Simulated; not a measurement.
**GaAs: single point**

Aim: for GaAs, one run (single point).

Computed with an electronic-structure code (DFT r2SCAN, spin-orbit coupling, plane waves, PAW, unless a step's input says otherwise).

**The experiment to reproduce.**

From “Evidence of valence band perturbations in GaAsN/GaAs(001): A combined variable-angle spectroscopic ellipsometry and modulated photoreflectance investigation”, 2008, arxiv:0805.2212, for a bulk crystal of GaAs at 300 K: band gap 1.412 ± 0.01 eV (direct).

How close the calculation comes is told below.

## 1. The starting structure

Symmetry: F-43m, No. 216, cubic system. The conventional cell has a = 5.653 Å, b = 5.653 Å, c = 5.653 Å, α = 90.00°, β = 90.00°, γ = 90.00°. Around Ga (site symmetry -43m) lie 4 As at 2.45 Å. As (site symmetry -43m) has 4 Ga at 2.45 Å as nearest neighbours.

Structure file:

```
Ga As
1.0
     0.00000    2.82665    2.82665
     2.82665    0.00000    2.82665
     2.82665    2.82665    0.00000
Ga As
1 1
Direct
  0.00000 0.00000 0.00000
  0.25000 0.25000 0.25000
```

## 2. Single point: GaAs

input.yaml reads:

```yaml
crystal:
  lattice:
    - [0.0, 2.82665, 2.82665]
    - [2.82665, 0.0, 2.82665]
    - [2.82665, 2.82665, 0.0]
  atoms:
    - { symbol: Ga, position: [0.0, 0.0, 0.0] }
    - { symbol: As, position: [0.25, 0.25, 0.25] }
scf:
  occupations: { method: gaussian, width: 0.01 }
  n_extra_bands: 8
output:
  eigenvalues: true
  eigenstates:
    kpoints:
      - [0, 0, 0]
      - [0, 0.0015, 0.0015]
      - [0, 0.003, 0.003]
      - [0, 0.0045, 0.0045]
      - [0, 0.006, 0.006]
      - [0.001061, 0.001061, 0.002121]
      - [0.002121, 0.002121, 0.004243]
      - [0.003182, 0.003182, 0.006364]
      - [0.004243, 0.004243, 0.008485]
    e_range: [-1.5, 2]
  write_density: true
  write_potential: true
  elf: true
  volumetric_format: npy
hamiltonian:
  xc: r2scan
  pseudopotentials: { kind: paw_fr }
kpoints:
  mp_grid: { grid: [10, 10, 10] }
magnetization:
  noncollinear: true
  spin_orbit: true
```

Command:

```
$ dft run input.yaml --threads 8 --pin off --max-ram 16384MiB --backend cpu --events-out ev --progress --plain --runs-dir out
```

Output:

```text
Warning: RAYON_NUM_THREADS=8 ignored (pool sized by the plan → 8); use --threads N
scf.n_extra_bands = 8 over 28 filled bands (N_el = 28.0): the run solves 36 bands
Engine: dft, aarch64-unknown-linux-gnu
Pseudopotentials: kind: paw_fr
Pseudopotential: Ga, paw_fr, valence charge 13, recommended cutoff 500 eV (meta_gga), Ga.paw#standard-fr
Pseudopotential: As, paw_fr, valence charge 15, recommended cutoff 500 eV (meta_gga), As.paw#standard-fr
Functional definition: r2SCAN
  parameter k0 = 0.174
  parameter k1 = 0.065
  parameter a1 = 4.9479
  exchange = r2scan_x(k0 = k0, k1 = k1, a1 = a1)
  correlation = r2scan_c
non-collinear run that drives no moment, with spin-orbit: no starting moment large enough to seed its density (crystal.atoms[].spin), no starting occupations that ask for one, no magnetisation constraint and no magnetic field, so the semilocal B_xc is pinned to zero
Crystal: 2 atoms, lattice volume = 45.170 Å³
Basis set: ecut = 500 eV, 1139 PW (Γ), exchange–correlation on 120×120×120 points (64 copies of the dense FFT grid, shifted against one another)
Bands: 36, of which v1, the nominal top of the filled ones, is band 28 counted from 1 (27 counted from 0)
Symmetry: 24 space group operations + 24 with time reversal
Magnetic group: BNS 216.75 (UNI 1577), of the structure as read, at distance tolerance 3.6e-5 Å
k-points: 47 of 1000 (time reversal used)
Projection manifold: j_resolved (fully-relativistic pseudo-atomic orbitals)
Non-local potential: Ga, projectors of the file, l = 0: 2, l = 1: 4, l = 2: 6, l = 3: 2
Non-local potential: As, projectors of the file, l = 0: 2, l = 1: 4, l = 2: 6, l = 3: 2
PAW form: soft (Blöchl's): semilocal exchange-correlation on the pseudo side does not see the compensation charge
PAW frozen core: Ga, regenerated for the run's functional (the file was generated under x = pbe(κ = 0.804, μ = 0.2195149727645171), c = pbe(β = 0.06672455060314922))
PAW frozen core: As, regenerated for the run's functional (the file was generated under x = pbe(κ = 0.804, μ = 0.2195149727645171), c = pbe(β = 0.06672455060314922))
PAW one-centre angular grid: Ga, 590 points (default); XC on 224 Gauss nodes
PAW one-centre angular grid: As, 590 points (default); XC on 257 of its mesh's 2695 points in the sphere
Initial density: superposition of atomic densities (chi_scale 0.1, normalization cell, long waves kept (reshape's long-wave potential 0.00 eV rms))
Initial wavefunctions: pseudopotential atomic-orbital guess
Functional: x = r2scan, c = r2scan; τ floored in thin density (d = 2e-4 eV/Å³)
iter 1 solved again at ethr=1.69e-3 eV; its pass at ethr=3.10e-3 eV (dr2=4.72e-1 eV) is discarded
SCF iter   1: F=—  HF=-8650.258912 eV  |F-HF|=—  |Δ(HF+E_count)|=         —  Δρ=4.22e-2  dr2=4.72e-1  dr2_τ=1.32e-3  dr2_m=0.00e0 (ungated)  ethr=1.69e-3  |M|=0.00e0 ∫|m|=0.00e0 μB  |m|>n=0.0e0 m-floor=0.0e0 τ_xc=0.0e0  β_m=0.30  ⟨swp⟩=1.1  Hψ=10070  notcnv=0
preconditioner: auto → none  [insulator: Δε(μ)=0.699 eV  Ē_g=16.609 eV  σ=0.010 eV  W_gap=1.00  n_scr=14 (ndim 8)  ℏωp=23.4 eV  f_vac=0.001  D(μ)=0.00/eV (n_scr^D=0)  ε∞_Penn≈3.0]
SCF iter   2: F=—  HF=-8650.267608 eV  |F-HF|=—  |Δ(HF+E_count)|=   8.70e-3  Δρ=2.81e-2  dr2=2.03e-1  dr2_τ=3.34e-4  dr2_m=0.00e0 (ungated)  ethr=1.69e-3  |M|=0.00e0 ∫|m|=0.00e0 μB  |m|>n=0.0e0 m-floor=0.0e0 τ_xc=0.0e0  β_m=0.57  ⟨swp⟩=2.0  Hψ=2072  notcnv=0
SCF iter   3: F=—  HF=-8650.283458 eV  |F-HF|=—  |Δ(HF+E_count)|=   1.58e-2  Δρ=5.46e-3  dr2=7.64e-3  dr2_τ=4.03e-5  dr2_m=0.00e0 (ungated)  ethr=7.25e-4  |M|=0.00e0 ∫|m|=0.00e0 μB  |m|>n=0.0e0 m-floor=0.0e0 τ_xc=0.0e0  β_m=0.52  ⟨swp⟩=3.0  Hψ=2468  notcnv=0
SCF iter   4: F=—  HF=-8650.280445 eV  |F-HF|=—  |Δ(HF+E_count)|=   3.01e-3  Δρ=8.98e-4  dr2=1.50e-4  dr2_τ=1.35e-6  dr2_m=0.00e0 (ungated)  ethr=2.73e-5  |M|=0.00e0 ∫|m|=0.00e0 μB  |m|>n=0.0e0 m-floor=0.0e0 τ_xc=0.0e0  β_m=0.56  ⟨swp⟩=2.9  Hψ=3177  notcnv=0  defer=16
SCF iter   5: F=—  HF=-8650.280530 eV  |F-HF|=—  |Δ(HF+E_count)|=   8.44e-5  Δρ=3.11e-4  dr2=1.68e-5  dr2_τ=1.36e-7  dr2_m=0.00e0 (ungated)  ethr=5.34e-7  |M|=0.00e0 ∫|m|=0.00e0 μB  |m|>n=0.0e0 m-floor=0.0e0 τ_xc=0.0e0  β_m=0.62  ⟨swp⟩=2.0  Hψ=2802  notcnv=0  defer=16
SCF iter   6: F=—  HF=-8650.280547 eV  |F-HF|=—  |Δ(HF+E_count)|=   1.68e-5  Δρ=5.76e-5  dr2=7.32e-7  dr2_τ=4.92e-9  dr2_m=0.00e0 (ungated)  ethr=6.01e-8  |M|=0.00e0 ∫|m|=0.00e0 μB  |m|>n=0.0e0 m-floor=0.0e0 τ_xc=0.0e0  β_m=0.68  ⟨swp⟩=2.0  Hψ=2802  notcnv=0  defer=16
SCF iter   7: F=-8650.280547 eV  HF=-8650.280547 eV  |F-HF|=1.09e-8  |Δ(HF+E_count)|=   6.61e-7  Δρ=1.05e-5  dr2=2.48e-8  dr2_τ=3.37e-10  dr2_m=0.00e0 (ungated)  ethr=3.57e-10  |M|=0.00e0 ∫|m|=0.00e0 μB  |m|>n=0.0e0 m-floor=0.0e0 τ_xc=0.0e0  ⟨swp⟩=4.9  Hψ=6074  notcnv=0
SCF 1 converged in 7 iterations: F = -8650.280547 eV  dr2 = 2.48e-8
NSCF: frozen V_eff on 9 k-points
SCF converged after 7 iterations
Magnetization: |M| = 0.0000 μB,  M = (+0.0000, +0.0000, +0.0000) μB
Absolute magnetization: 0.0000 μB (∫|m|)
  site 0: m = (+0.0000, +0.0000, +0.0000) μB, |m| = 0.0000 μB  (R = 1.01 Å)
  site 1: m = (+0.0000, +0.0000, +0.0000) μB, |m| = 0.0000 μB  (R = 1.01 Å)
Free energy (F): -8650.280547 eV
Harris-Foulkes:  -8650.280547 eV  (|F-HF|=1.09e-8)
Internal energy: -8650.280547 eV  (E = F + TS)
E sigma→0 (E₀):  -8650.280547 eV
Fermi energy:    8.503410 eV
--- Per-component energies (eV) ---
  E_band       = -330.993797
  E_kinetic    = 218.661229
  E_local      = -3918.911985  (includes V_loc(G=0)·N_el)
  E_nonlocal   = -242.533603
  E_hartree    = 1977.098166
  E_xc         = -136.668622
  E_vxc        = -143.993190  (∫ρ·V_xc dr)
  E_paw        = -3846.926504  (= ΣΔE_a)
  E_vpaw       = -205.932515  (= ΣTr[D̂ρ^β])
  E_aug_tail   = -0.000041  (compensation charges beyond the density's cutoff)
  E_vtau       = 7.519860  (kinetic-family band-sum trace: ∫τ·v_τ [+ j·A + Jᵃ·Aᵃ] dr)
  E_ewald      = -2698.918735
  E_core_change = -2.080453  (= ΣΔE_core)
  E_smearing   = -0.000000  (= −TS)
  E_closure    = -0.000000  (closes the sum)
  Σ components = -8650.280547   (vs F -8650.280547, Δ=0.00e0)
--- Band table (eV; the first three rows and the last of 47) ---
  k-point 0: bands = ["-28.2763", "-28.2763", "-28.2763", "-28.2763", "-27.5524", "-27.5524", "-27.5446", "-27.5446", "-27.5446", "-27.5446", "-7.5317", "-7.5317", "-7.5317", "-7.5317", "-7.1081", "-7.1081", "-7.0478", "-7.0478", "-7.0478", "-7.0478", "-5.2681", "-5.2681", "7.7196", "7.7196", "8.0470", "8.0470", "8.0470", "8.0470", "8.9597", "8.9597", "11.8673", "11.8673", "12.0491", "12.0491", "12.0491", "12.0491"]
  k-point 1: bands = ["-28.2762", "-28.2762", "-28.2762", "-28.2762", "-27.5523", "-27.5523", "-27.5446", "-27.5446", "-27.5445", "-27.5445", "-7.5344", "-7.5344", "-7.5333", "-7.5289", "-7.1102", "-7.1102", "-7.0512", "-7.0512", "-7.0485", "-7.0435", "-5.1438", "-5.1438", "6.4920", "6.4920", "7.6743", "7.6743", "7.8807", "7.8832", "9.8199", "9.8199", "12.1517", "12.1517", "12.2949", "12.2965", "12.3057", "12.3057"]
  k-point 2: bands = ["-28.2762", "-28.2762", "-28.2760", "-28.2760", "-27.5521", "-27.5521", "-27.5446", "-27.5446", "-27.5442", "-27.5442", "-7.5416", "-7.5416", "-7.5332", "-7.5260", "-7.1145", "-7.1145", "-7.0586", "-7.0586", "-7.0451", "-7.0372", "-4.7878", "-4.7878", "4.6307", "4.6307", "7.3170", "7.3170", "7.5225", "7.5260", "9.9141", "9.9141", "12.6523", "12.6523", "12.7754", "12.7773", "13.5682", "13.5682"]
  k-point 46: bands = ["-28.2758", "-28.2756", "-28.2754", "-28.2754", "-27.5514", "-27.5511", "-27.5441", "-27.5440", "-27.5439", "-27.5438", "-7.6038", "-7.5546", "-7.5087", "-7.5004", "-7.1776", "-7.0840", "-7.0586", "-7.0516", "-7.0353", "-7.0289", "-2.5844", "-2.5842", "1.1021", "1.1557", "4.3046", "4.4205", "4.5424", "4.5795", "12.1880", "12.2316", "12.3214", "12.4140", "14.7209", "14.7855", "15.1048", "15.1486"]
```

It took 12 s on 8 threads of Arm Neoverse N1, shared host; peak memory 0.91 GiB.

Axes a, b and c in the maps are those of this run's conventional cell (a, b, c = 5.653, 5.653, 5.653 Å).

Density in a lattice plane of the grid's cell (edges 5.65 and 5.65 Å, at 0.000 of the third edge), which holds Ga.

Ten even steps from '0' (0.02 e/Å³) to '9' (52.47 e/Å³):
```
420000000000000000000002
000000000000000000000000
000000000000000000000000
000000000000000000000000
000000000000000000000000
000000000000000000000000
000000000000000000000000
000000000000000000000000
000000000002420000000000
000000000015951000000000
000000000002420000000000
000000000000000000000000
000000000000000000000000
000000000000000000000000
000000000000000000000000
000000000000000000000000
000000000000000000000000
000000000000000000000000
420000000000000000000002
951000000000000000000015
```
Columns run along the first of these edges and rows up along the second, over one cell in 24 and 20 even steps from the bottom left corner. Atoms in the plane (fractional): Ga at (0.00, 0.00), Ga at (0.50, 0.50).

ELF in the same plane.

Ten even steps from '0' (0.01) to '9' (0.55):
```
002345531000000013554320
223467653100000135676432
445689875321012357898654
456899987542224578999865
446799999764446799999764
223578999865456899987532
012357898654445689875321
000135676432223467653100
000013554320002345531000
000012444310701344421000
000013554320002345531000
000135676432223467653100
012357898654445689875321
224578999865456899987542
446799999764446799999764
456899987532223578999865
445689875321012357898654
223467653100000135676432
002345531000000013554320
701344421000000012444310
```
Columns run along the first of these edges and rows up along the second, over one cell in 24 and 20 even steps from the bottom left corner. Atoms in the plane (fractional): Ga at (0.00, 0.00), Ga at (0.50, 0.50).

Both are smooth fields of the valence electrons: close to the nuclei they are not physical.

Outside the cores ELF peaks at 0.79 on the As–Ga line, 1.0 Å from As.

## 3. The runs side by side

```
step  volume (Å³/atom)  pressure (GPa)  energy (eV)  gap on the mesh (eV)  time
   2             22.58             n/a    -8650.281                  0.91  12 s
```

In words: Measured gap of GaAs: 1.412 eV (direct; 300 K; “Evidence of valence band perturbations in GaAsN/GaAs(001): A combined variable-angle spectroscopic ellipsometry and modulated photoreflectance investigation”, 2008, arxiv:0805.2212). This calculation gives 0.91 eV (-0.50 eV). 3 values of this kind are on record (1.412 to 1.51 eV); this one was drawn at random among those near their median, those with a stated uncertainty first. It is a Kohn-Sham gap, without temperature or zero-point motion. Semilocal functionals usually fall short of measured gaps.
